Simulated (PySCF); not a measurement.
**CHBr2F: geometry, NMR shifts, spin-spin couplings, electronic excitations and core binding energies**

Wanted: the NMR shifts, spin-spin couplings, electronic excitations and core binding energies of CHBr2F (`FC(Br)Br`), by calculation.

Computed with PySCF 2.14.0, with density-fitted response routines of our own, on a single molecule in the gas phase. Atoms count from 0, in the outputs and in this text.

**Experimental background.**

G. Saielli, R. Bini, A. Bagno, Computational 19F NMR. 2. Organic compounds, RSC Adv. 2014, ESI (exp. from Berger-Braun-Kalinowski 1994 and Everett 1995) reports: ¹⁹F shift of F0 against CFCl3 (phase not stated) -84.5 ppm.

How close the calculation comes is told below.

## 1. The molecule as given

5 atoms, charge 0, multiplicity 1; geometry from: MMFF94s. The atoms were then displaced at random by about 0.03 Å, so the start is not that level's minimum.

Bonds of the start (Å): F0–C1 1.30, C1–Br2 1.90, C1–Br3 1.83, C1–H4 1.07.

## 2. Relaxing the molecule at PBE0-D3(BJ)/def2-SVP

The job: settings as JSON, then the geometry in Å.

```
{"job": {"xc": "PBE0", "basis": "def2-SVP", "d3": "d3bj", "grid": 1, "shake": 0.03, "kind": "geom"}, "charge": 0, "multiplicity": 1}
F      0.016700     1.093340    -0.800360
C     -0.023940     0.117970     0.053630
Br     1.597710    -0.845450    -0.168430
Br    -1.469050    -0.982630    -0.193510
H     -0.046570     0.506300     1.046550
```

The run is started by

```bash
$ OMP_NUM_THREADS=1 python probes_run.py task.json out
```

This one command runs all jobs of the session in turn.

Output:

```text
step   0  E = -5285.37462318  max force = 0.037295
step   1  E = -5285.38018067  max force = 0.016370
step   2  E = -5285.38193442  max force = 0.003929
step   3  E = -5285.38199463  max force = 0.001562
step   4  E = -5285.38200102  max force = 0.000615
step   5  E = -5285.38200483  max force = 0.000283
optimisation converged
```

Wall time 23 s (1 thread of Arm Neoverse V2, shared host); peak memory 0.4 GiB.

Along the way:

```tsv
step	energy from step 0 (eV)	largest force component (eV/Å)
0	0.0000	1.9178
1	-0.1512	0.8418
2	-0.1989	0.2020
3	-0.2006	0.0803
4	-0.2008	0.0316
5	-0.2009	0.0146
```

Distances of close pairs at the start and the end, largest changes first:

```tsv
bond	before (Å)	after (Å)	change (Å)
C1–Br3	1.833	1.930	+0.097
F0–C1	1.297	1.330	+0.033
C1–Br2	1.899	1.931	+0.032
C1–H4	1.066	1.097	+0.031
```

The next job starts from the end point, and lists it.

```tsv
at the end point	value
point group (found at 0.08 Å tolerance)	Cs
rotational constants (GHz, main isotopes)	5.552, 1.233, 1.031
dipole moment (D)	1.19
```

## 3. Nuclear shieldings: PBE0/pcSseg-1

The job: settings as JSON, then the geometry in Å.

```
{"job": {"kind": "nmr", "xc": "PBE0", "basis": "pcSseg-1"}, "charge": 0, "multiplicity": 1}
F      0.007431     1.107666    -0.854520
C      0.007657     0.124274     0.040940
Br     1.649685    -0.883270    -0.097005
Br    -1.548872    -0.989043    -0.211105
H     -0.041492     0.529824     1.059229
```

Level: GIAO PBE0/pcSseg-1 NMR shielding, non-relativistic, gas phase.

Output:

```text
coarse grid: 27616 points
cycle   1  E = -5285.4611889385  dE = -1.937e+00  |g| = 1.098e+00  |ddm| = 2.220e+00
cycle   2  E = -5285.3467018801  dE =  1.145e-01  |g| = 1.074e+00  |ddm| = 9.526e-01
cycle   3  E = -5285.5187207873  dE = -1.720e-01  |g| = 3.724e-01  |ddm| = 8.125e-01
cycle   4  E = -5285.5461733202  dE = -2.745e-02  |g| = 6.969e-02  |ddm| = 2.640e-01
cycle   5  E = -5285.5467066108  dE = -5.333e-04  |g| = 1.965e-02  |ddm| = 6.111e-02
cycle   6  E = -5285.5467714582  dE = -6.485e-05  |g| = 4.959e-03  |ddm| = 1.844e-02
cycle   7  E = -5285.5467765674  dE = -5.109e-06  |g| = 5.900e-04  |ddm| = 4.306e-03
final grid: 54336 points
cycle   8  E = -5285.5466954911  dE = -3.050e-08  |g| = 5.948e-04  |ddm| = 1.239e-03
cycle   9  E = -5285.5466954848  dE =  6.297e-09  |g| = 6.146e-04  |ddm| = 9.347e-04
cycle  10  E = -5285.5466955407  dE = -5.589e-08  |g| = 1.156e-04  |ddm| = 4.795e-04
cycle  11  E = -5285.5466955436  dE = -2.884e-09  |g| = 1.086e-05  |ddm| = 1.014e-04
cycle  12  E = -5285.5466955436  dE = -3.547e-11  |g| = 4.438e-06  |ddm| = 1.252e-05
converged SCF energy = -5285.5466955436

GIAO shielding tensors (ppm)
atom      isotropic    diamagn.    paramagn.     s11        s22        s33       span
  0 F      265.463     470.445    -204.982    148.498    309.646    338.244    189.745
  1 C       63.152     235.805    -172.652     20.427     73.561     95.469     75.042
  2 Br    1677.305    3120.586   -1443.280    809.366   1383.548   2839.002   2029.636
  3 Br    1679.748    3120.598   -1440.850    814.360   1387.059   2837.825   2023.465
  4 H       23.279      25.632      -2.353     18.772     24.007     27.058      8.285
```

Run time: 8.8 s. Hardware: 1 thread of Arm Neoverse V2, shared host; peak memory 0.64 GiB.

The references, computed at this level on geometries of the same kind, shield at (ppm): ¹H TMS 31.27, ¹³C TMS 184.4, ¹⁹F CFCl3 177.2, ⁷⁹Br HBr 2584. Their shielding less the atom's gives the shift. The references are single molecules in the gas phase, so shifts against H2O, NH3, PH3, H3PO4 or CFCl3 are not on the usual liquid scales and can be off by tens of ppm. Atoms listed in one row are averaged.

```tsv
atoms	environment	σ (ppm)	δ (ppm)	δ scaled to CDCl3	measured
C1	sp3 CH bonded to 2 Br and F	63.2	121.3	90.6	–
H4	hydrogen on an sp3 CH bonded to 2 Br and F	23.28	7.99	7.79	–
F0	fluorine on an sp3 carbon	265.5	-88.2	–	-84.5
Br2, Br3	bromine bonded to C	1679	906	–	–
```

The scaled column applies a straight-line fit of computed shieldings to shifts measured in CDCl3, with any fitted terms for Cl, Br or S neighbours, and one for carbons that bear F (root-mean-square error 0.21 ppm for H, 2.0 ppm for C).

Measured values: G. Saielli, R. Bini, A. Bagno, Computational 19F NMR. 2. Organic compounds, RSC Adv. 2014, ESI (exp. from Berger-Braun-Kalinowski 1994 and Everett 1995), against CFCl3.

Charges from the same density, by scheme (e):

```tsv
atoms	Mulliken	IAO	Hirshfeld	ESP fit
F0	-0.23	-0.25	-0.07	0.07
C1	0.20	0.06	0.08	-0.53
Br2, Br3	-0.08	0.00	-0.03	0.06
```

Mayer bond orders: F0–C1 0.98, C1–Br2 1.00, C1–Br3 1.00.

## 4. Indirect couplings: B3LYP/pcSseg-1+pcJ-1

The job: settings as JSON, then the geometry in Å.

```
{"job": {"kind": "j", "xc": "B3LYP", "basis": "pcJ-1"}, "charge": 0, "multiplicity": 1}
F      0.007431     1.107666    -0.854520
C      0.007657     0.124274     0.040940
Br     1.649685    -0.883270    -0.097005
Br    -1.548872    -0.989043    -0.211105
H     -0.041492     0.529824     1.059229
```

Method: B3LYP/pcJ-1 Br:pcSseg-1 indirect spin-spin coupling, non-relativistic, gas phase.

Output:

```text
coarse grid: 27616 points
cycle   1  E = -5286.2762858467  dE = -1.946e+00  |g| = 1.148e+00  |ddm| = 2.164e+00
cycle   2  E = -5286.1383442426  dE =  1.379e-01  |g| = 1.172e+00  |ddm| = 9.710e-01
cycle   3  E = -5286.3254741622  dE = -1.871e-01  |g| = 4.303e-01  |ddm| = 8.568e-01
cycle   4  E = -5286.3602904498  dE = -3.482e-02  |g| = 8.140e-02  |ddm| = 2.918e-01
cycle   5  E = -5286.3610132450  dE = -7.228e-04  |g| = 2.849e-02  |ddm| = 7.821e-02
cycle   6  E = -5286.3611599708  dE = -1.467e-04  |g| = 5.823e-03  |ddm| = 2.568e-02
cycle   7  E = -5286.3611668176  dE = -6.847e-06  |g| = 8.071e-04  |ddm| = 5.315e-03
final grid: 54336 points
cycle   8  E = -5286.3610411483  dE = -5.264e-08  |g| = 8.450e-04  |ddm| = 1.893e-03
cycle   9  E = -5286.3610411535  dE = -5.220e-09  |g| = 8.854e-04  |ddm| = 1.439e-03
cycle  10  E = -5286.3610412421  dE = -8.865e-08  |g| = 1.023e-04  |ddm| = 6.355e-04
cycle  11  E = -5286.3610412443  dE = -2.140e-09  |g| = 2.308e-05  |ddm| = 1.048e-04
cycle  12  E = -5286.3610412444  dE = -1.228e-10  |g| = 4.892e-06  |ddm| = 2.240e-05
converged SCF energy = -5286.3610412444

Indirect spin-spin couplings (Hz)
  i      j    bonds     total        FC       PSO       DSO        SD
  0 F    1 C    1   -404.967  -371.018   -37.868     1.505     2.413
  0 F    4 H    2     55.209    54.486     2.776     0.060    -2.113
  1 C    4 H    1    228.093   226.009    -0.755     2.070     0.769
```

Run time: 16 s. Hardware: 1 thread of Arm Neoverse V2, shared host; peak memory 0.74 GiB.

Couplings of 1 Hz or more, nine at most for each number of bonds (isotopes 13C, 19F, 1H):

```tsv
pair	bonds	J (Hz)	Fermi contact (Hz)
F0–C1	1	-405.0	-371.0
C1–H4	1	228.1	226.0
F0–H4	2	55.2	54.5
```

The response was solved for the nuclei of C, F, H alone, so couplings that need other nuclei can be missing.

Quadrupole couplings from the field gradients of the same density:

```tsv
atom	isotope	eQq/h (MHz)	η
Br2	79Br	609.8	0.02
Br3	79Br	609.7	0.02
```

Joined with the shifts from before (PBE0/pcSseg-1, unscaled), the couplings predict the line list below for 600 MHz. Couplings to quadrupolar nuclei are left out.

¹H NMR δ 7.99 (d, J = 55.2 Hz, 1H).

## 5. TDDFT and polarisability: B3LYP/def2-SVPD

The job: settings as JSON, then the geometry in Å.

```
{"job": {"kind": "uv", "xc": "B3LYP", "basis": "def2-SVPD", "ip": true}, "charge": 0, "multiplicity": 1}
F      0.007431     1.107666    -0.854520
C      0.007657     0.124274     0.040940
Br     1.649685    -0.883270    -0.097005
Br    -1.548872    -0.989043    -0.211105
H     -0.041492     0.529824     1.059229
```

Method: TDDFT B3LYP/def2-SVPD, vertical, gas phase, core orbitals frozen in the response.

Output:

```text
coarse grid: 27616 points
cycle   1  E = -5286.1183341230  dE = -1.685e+00  |g| = 5.682e-01  |ddm| = 2.688e+00
cycle   2  E = -5285.9682377486  dE =  1.501e-01  |g| = 1.028e+00  |ddm| = 1.316e+00
cycle   3  E = -5286.1839873871  dE = -2.157e-01  |g| = 6.970e-02  |ddm| = 8.814e-01
cycle   4  E = -5286.1844243349  dE = -4.369e-04  |g| = 2.876e-02  |ddm| = 7.528e-02
cycle   5  E = -5286.1845752374  dE = -1.509e-04  |g| = 1.288e-02  |ddm| = 3.848e-02
cycle   6  E = -5286.1846078755  dE = -3.264e-05  |g| = 1.065e-03  |ddm| = 1.088e-02
cycle   7  E = -5286.1846081339  dE = -2.584e-07  |g| = 1.938e-04  |ddm| = 1.826e-03
final grid: 54336 points
cycle   8  E = -5286.1845074252  dE = -2.156e-08  |g| = 1.738e-04  |ddm| = 1.508e-03
cycle   9  E = -5286.1845074257  dE = -4.229e-10  |g| = 1.708e-04  |ddm| = 4.153e-04
cycle  10  E = -5286.1845074327  dE = -7.022e-09  |g| = 4.153e-05  |ddm| = 2.096e-04
cycle  11  E = -5286.1845074331  dE = -4.529e-10  |g| = 2.559e-06  |ddm| = 4.413e-05
converged SCF energy = -5286.1845074331

Static polarisability (au): isotropic 59.187, principal 47.701 53.557 76.305

Singlet excitations
state   eV       nm        f      main configurations
  1   5.3491    231.8   0.02204   H->L 0.96
  2   5.6623    219.0   0.00574   H-1->L 0.97
  3   5.7110    217.1   0.00141   H-2->L 0.98
  4   6.2174    199.4   0.00018   H-3->L 0.87, H->L+1 0.12
  5   6.5332    189.8   0.00141   H->L+1 0.87, H-3->L 0.11
  6   6.9072    179.5   0.00400   H-1->L+1 0.97
  7   6.9837    177.5   0.02443   H-2->L+1 0.93
  8   7.4433    166.6   0.00002   H-3->L+1 0.79, H->L+2 0.17
  9   7.5180    164.9   0.06594   H->L+2 0.80, H-3->L+1 0.14
 10   7.8783    157.4   0.00922   H-1->L+2 0.93

Triplet excitations (Tamm-Dancoff, eV): 4.7336 5.1167 5.1462 5.5256
Vertical ionisation energy (delta-SCF) = 10.6097 eV
Vertical electron affinity (delta-SCF) = -0.1696 eV
```

Run time: 53 s. Hardware: 1 thread of Arm Neoverse V2, shared host; peak memory 0.61 GiB.

Frontier orbitals and where they lie:

```tsv
orbital	eV	atoms
HOMO−3	-9.13	Br3 42 %, Br2 42 %, C1 10 %
HOMO−2	-8.61	Br3 43 %, Br2 39 %, C1 12 %
HOMO−1	-8.56	Br2 46 %, Br3 42 %, C1 9 %
HOMO	-8.17	Br2 48 %, Br3 48 %
LUMO	-1.74	Br2 34 %, Br3 34 %, C1 26 %
LUMO+1	-0.57	C1 32 %, Br3 31 %, Br2 30 %
LUMO+2	0.25	Br3 30 %, Br2 30 %, C1 18 %
```

With each of the 10 states as a Gaussian band of 0.4 eV half-width at 1/e, the curve within the window shown has maxima at 230 nm (ε 1,100), 166 nm (ε 3,000) L/(mol cm). Beyond the last state computed it falls off for lack of states. The curve at chosen wavelengths:

(nm, ε (L/mol/cm)): (152, 388), (156, 1110), (161, 2425), (165, 3009), (169, 2791), (174, 2082), (178, 1605), (183, 1067), (187, 665), (191, 365), (196, 167), (200, 125), (204, 159), (209, 293), (213, 460), (217, 657), (222, 891), (226, 1019), (230, 1061), (235, 984), (239, 842), (244, 621), (248, 449), (252, 304), (257, 171), (261, 102)

Further results of this job:

```tsv
property	computed
dipole moment (D)	1.12
polarisability (Å³)	8.77
HOMO–LUMO gap (eV)	6.43
−ε(HOMO) (eV)	8.17
```

## 6. Nuclear shieldings: PBE0/pcSseg-2

The job: settings as JSON, then the geometry in Å.

```
{"job": {"kind": "nmr", "xc": "PBE0", "basis": "pcSseg-2", "pop": false}, "charge": 0, "multiplicity": 1}
F      0.007431     1.107666    -0.854520
C      0.007657     0.124274     0.040940
Br     1.649685    -0.883270    -0.097005
Br    -1.548872    -0.989043    -0.211105
H     -0.041492     0.529824     1.059229
```

Level: GIAO PBE0/pcSseg-2 NMR shielding, non-relativistic, gas phase.

Output:

```text
coarse grid: 27616 points
cycle   1  E = -5286.1655044534  dE = -2.051e+00  |g| = 1.423e+00  |ddm| = 1.868e+00
cycle   2  E = -5286.0564293070  dE =  1.091e-01  |g| = 1.263e+00  |ddm| = 7.639e-01
cycle   3  E = -5286.2223245756  dE = -1.659e-01  |g| = 4.412e-01  |ddm| = 6.786e-01
cycle   4  E = -5286.2597333455  dE = -3.741e-02  |g| = 1.089e-01  |ddm| = 2.483e-01
cycle   5  E = -5286.2610720498  dE = -1.339e-03  |g| = 2.150e-02  |ddm| = 5.544e-02
cycle   6  E = -5286.2611441135  dE = -7.206e-05  |g| = 7.067e-03  |ddm| = 1.538e-02
cycle   7  E = -5286.2611546246  dE = -1.051e-05  |g| = 1.078e-03  |ddm| = 4.704e-03
cycle   8  E = -5286.2611548426  dE = -2.180e-07  |g| = 1.449e-04  |ddm| = 9.260e-04
final grid: 54336 points
cycle   9  E = -5286.2611353898  dE = -2.479e-08  |g| = 1.832e-04  |ddm| = 6.867e-04
cycle  10  E = -5286.2611353813  dE =  8.478e-09  |g| = 2.733e-04  |ddm| = 2.874e-04
cycle  11  E = -5286.2611353977  dE = -1.633e-08  |g| = 3.311e-05  |ddm| = 1.717e-04
cycle  12  E = -5286.2611353979  dE = -2.401e-10  |g| = 6.056e-06  |ddm| = 2.402e-05
converged SCF energy = -5286.2611353979

GIAO shielding tensors (ppm)
atom      isotropic    diamagn.    paramagn.     s11        s22        s33       span
  0 F      262.522     466.835    -204.313    148.259    303.791    335.516    187.257
  1 C       59.308     233.975    -174.667     14.494     69.880     93.549     79.055
  2 Br    1688.858    3122.976   -1434.119    849.816   1378.491   2838.265   1988.449
  3 Br    1691.242    3122.999   -1431.757    854.628   1381.959   2837.137   1982.509
  4 H       23.215      26.814      -3.599     18.825     24.056     26.764      7.939
```

Wall time 20 s (1 thread of Arm Neoverse V2, shared host); peak memory 0.87 GiB.

This run: δ C1 124.8, F0 -86.7, Br2 902, H4 8.03 ppm (means over like atoms).

## 7. X-ray photoelectron lines: SCAN, X2C

The job: settings as JSON, then the geometry in Å.

```
{"job": {"kind": "xps"}, "charge": 0, "multiplicity": 1}
F      0.007431     1.107666    -0.854520
C      0.007657     0.124274     0.040940
Br     1.649685    -0.883270    -0.097005
Br    -1.548872    -0.989043    -0.211105
H     -0.041492     0.529824     1.059229
```

With the program's defaults for keys left out, this is: delta-SCF UKS SCAN, pcX-2 on the ionised atom, pcseg-1 elsewhere, spin-free X2C.

Output:

```text
ground state, core basis on atom 0 (F), 118 functions
  cycle   1  E = -5335.84315356  |g| = 5.95e-01
  cycle   2  E = -5335.65341981  |g| = 1.19e+00
  cycle   3  E = -5335.90530546  |g| = 5.64e-02
  cycle   4  E = -5335.90588480  |g| = 3.04e-02
  cycle   5  E = -5335.90606694  |g| = 1.59e-02
  cycle   6  E = -5335.90612098  |g| = 1.81e-03
  cycle   7  E = -5335.90611715  |g| = 4.97e-04
  E(ground) = -5336.19435517 Eh
hole in F 1s of atom 0
  cycle   1  E = -5309.49911528  |g| = 2.58e+00
  cycle   2  E = -5308.69845962  |g| = 2.48e+00
  cycle   3  E = -5309.91768182  |g| = 8.97e-01
  cycle   4  E = -5310.18987371  |g| = 6.40e-01
  cycle   5  E = -5310.39954207  |g| = 5.08e-02
  cycle   6  E = -5310.40031117  |g| = 2.10e-02
  cycle   7  E = -5310.40055058  |g| = 3.38e-03
  cycle   8  E = -5310.40055984  |g| = 9.82e-04
  cycle   9  E = -5310.40055575  |g| = 4.17e-04
  E(ion) = -5310.69258165 Eh   <S^2> = 0.7575   hole on atom = 1.000   binding energy = 693.939 eV
ground state, core basis on atom 1 (C), 118 functions
  cycle   1  E = -5335.87209696  |g| = 1.00e-01
  cycle   2  E = -5335.86964075  |g| = 1.48e-01
  cycle   3  E = -5335.87310419  |g| = 2.06e-02
  cycle   4  E = -5335.87316877  |g| = 7.78e-03
  cycle   5  E = -5335.87317655  |g| = 2.05e-03
  cycle   6  E = -5335.87318101  |g| = 1.47e-04
  E(ground) = -5336.15836744 Eh
hole in C 1s of atom 1
  cycle   1  E = -5324.42959598  |g| = 1.51e+00
  cycle   2  E = -5321.28211484  |g| = 2.86e+00
  cycle   3  E = -5324.60165178  |g| = 9.19e-01
  cycle   4  E = -5324.90377859  |g| = 5.55e-01
  cycle   5  E = -5324.99813403  |g| = 1.65e-01
  cycle   6  E = -5325.00931789  |g| = 3.33e-02
  cycle   7  E = -5325.00989395  |g| = 7.90e-03
  cycle   8  E = -5325.00994949  |g| = 3.30e-03
  cycle   9  E = -5325.00995784  |g| = 1.65e-03
  cycle  10  E = -5325.00996326  |g| = 5.04e-04
  cycle  11  E = -5325.00996534  |g| = 1.97e-04
  E(ion) = -5325.29023815 Eh   <S^2> = 0.7881   hole on atom = 1.000   binding energy = 295.737 eV
```

Run time: 6.9 s. Hardware: 1 thread of Arm Neoverse V2, shared host; peak memory 0.48 GiB.

Binding energies by hole, beside the orbital energy of the ground state; the difference holds orbital relaxation and, for a density functional, its self-interaction error:

```tsv
hole	stands for	environment	ΔSCF (eV)	−ε (eV)	⟨S²⟩
F1s on F0	F0	fluorine on an sp3 carbon	693.94	668.2	0.758
C1s on C1	C1	sp3 CH bonded to 2 Br and F	295.74	279.0	0.788
```

## 8. Run by run: NMR shifts

Shifts (ppm), means over like atoms, with basis size and wall time (the measured row can stand on another reference than the computed rows):

```tsv
run	C1	H4	F0	Br2	functions	time
PBE0/pcSseg-1	121.3	7.99	-88.2	906	121	8.8 s
PBE0/pcSseg-2	124.8	8.03	-86.7	902	212	20 s
measured	–	–	-84.5	–	–	–
```

Measured: G. Saielli, R. Bini, A. Bagno, Computational 19F NMR. 2. Organic compounds, RSC Adv. 2014, ESI (exp. from Berger-Braun-Kalinowski 1994 and Everett 1995).

## 9. Summary of results

```
                                                                quantity                                             value
                                                             point group                                                Cs
                                    rotational constants (main isotopes)                              5.55, 1.23, 1.03 GHz
                                  ¹³C shifts against TMS (PBE0/pcSseg-1)                                         121.3 ppm
                                   ¹H shifts against TMS (PBE0/pcSseg-1)                                          7.99 ppm
                                ¹⁹F shifts against CFCl3 (PBE0/pcSseg-1)                                         -88.2 ppm
⁷⁹Br shifts against HBr (PBE0/pcSseg-1, means over atoms taken as alike)                                           906 ppm
                                measured, and computed on the same scale                             F0 δ -84.5, -88.2 ppm
                    largest coupling of the table (B3LYP/pcSseg-1+pcJ-1)                          ¹J(F,C) F0–C1, -405.0 Hz
                                        lowest singlet (B3LYP/def2-SVPD)                       5.35 eV (232 nm), f = 0.022
                                brightest single state of those computed                       state 9, 7.52 eV, f = 0.066
                                                          lowest triplet                                           4.73 eV
                                       vertical ionisation energy (ΔSCF)                                          10.61 eV
                                       vertical electron affinity (ΔSCF)  -0.17 eV (unbound: the value hangs on the basis)
                                        F1s binding energies, SCAN/pcX-2                                      F0 693.94 eV
                                        C1s binding energies, SCAN/pcX-2                                      C1 295.74 eV
                                               range of the shift of Br2                                    902 to 906 ppm
```

In words: The start was shaken at random, so part of the energy gained undoes that. The optimisation took 5 steps and gained 0.201 eV; among the close pairs (by a distance rule), C1–Br3 changed most, from 1.833 to 1.930 Å. No frequency check was run at this level, so the end point may be a saddle. C1 stands next to heavy halogen, whose spin-orbit shielding this run leaves out, so the computed shift lies too far downfield, most of all for carbon beside Br or I. The one measured ¹⁹F shift is missed by -3.7 ppm (computed less measured, unscaled). Vibration, temperature and solvent are missing from the calculation, so part of the miss against the measured shifts is not the functional's. Beside Br or I the missing spin-orbit coupling can be the larger part. Of the pairs tabulated at B3LYP/pcSseg-1+pcJ-1, F0–C1 couples most strongly (-405.0 Hz; Fermi contact -371.0 Hz). The lowest singlet, at 5.35 eV, is HOMO→LUMO 0.96 and is weak; of the 10 states computed, the strongest absorption comes from state 9 at 7.52 eV. The lowest triplet lies 0.62 eV below the lowest singlet (triplets in Tamm-Dancoff, singlets in full TDDFT). The orbital energy would give 8.17 eV for ionisation, ΔSCF gives 10.61 eV. Across the 2 runs the shift of Br2 (with its like atoms) moves most, between 902 (PBE0/pcSseg-2) and 906 ppm (PBE0/pcSseg-1). Spin-orbit coupling is left out, which matters for shieldings and couplings at and beside the heavy atoms.
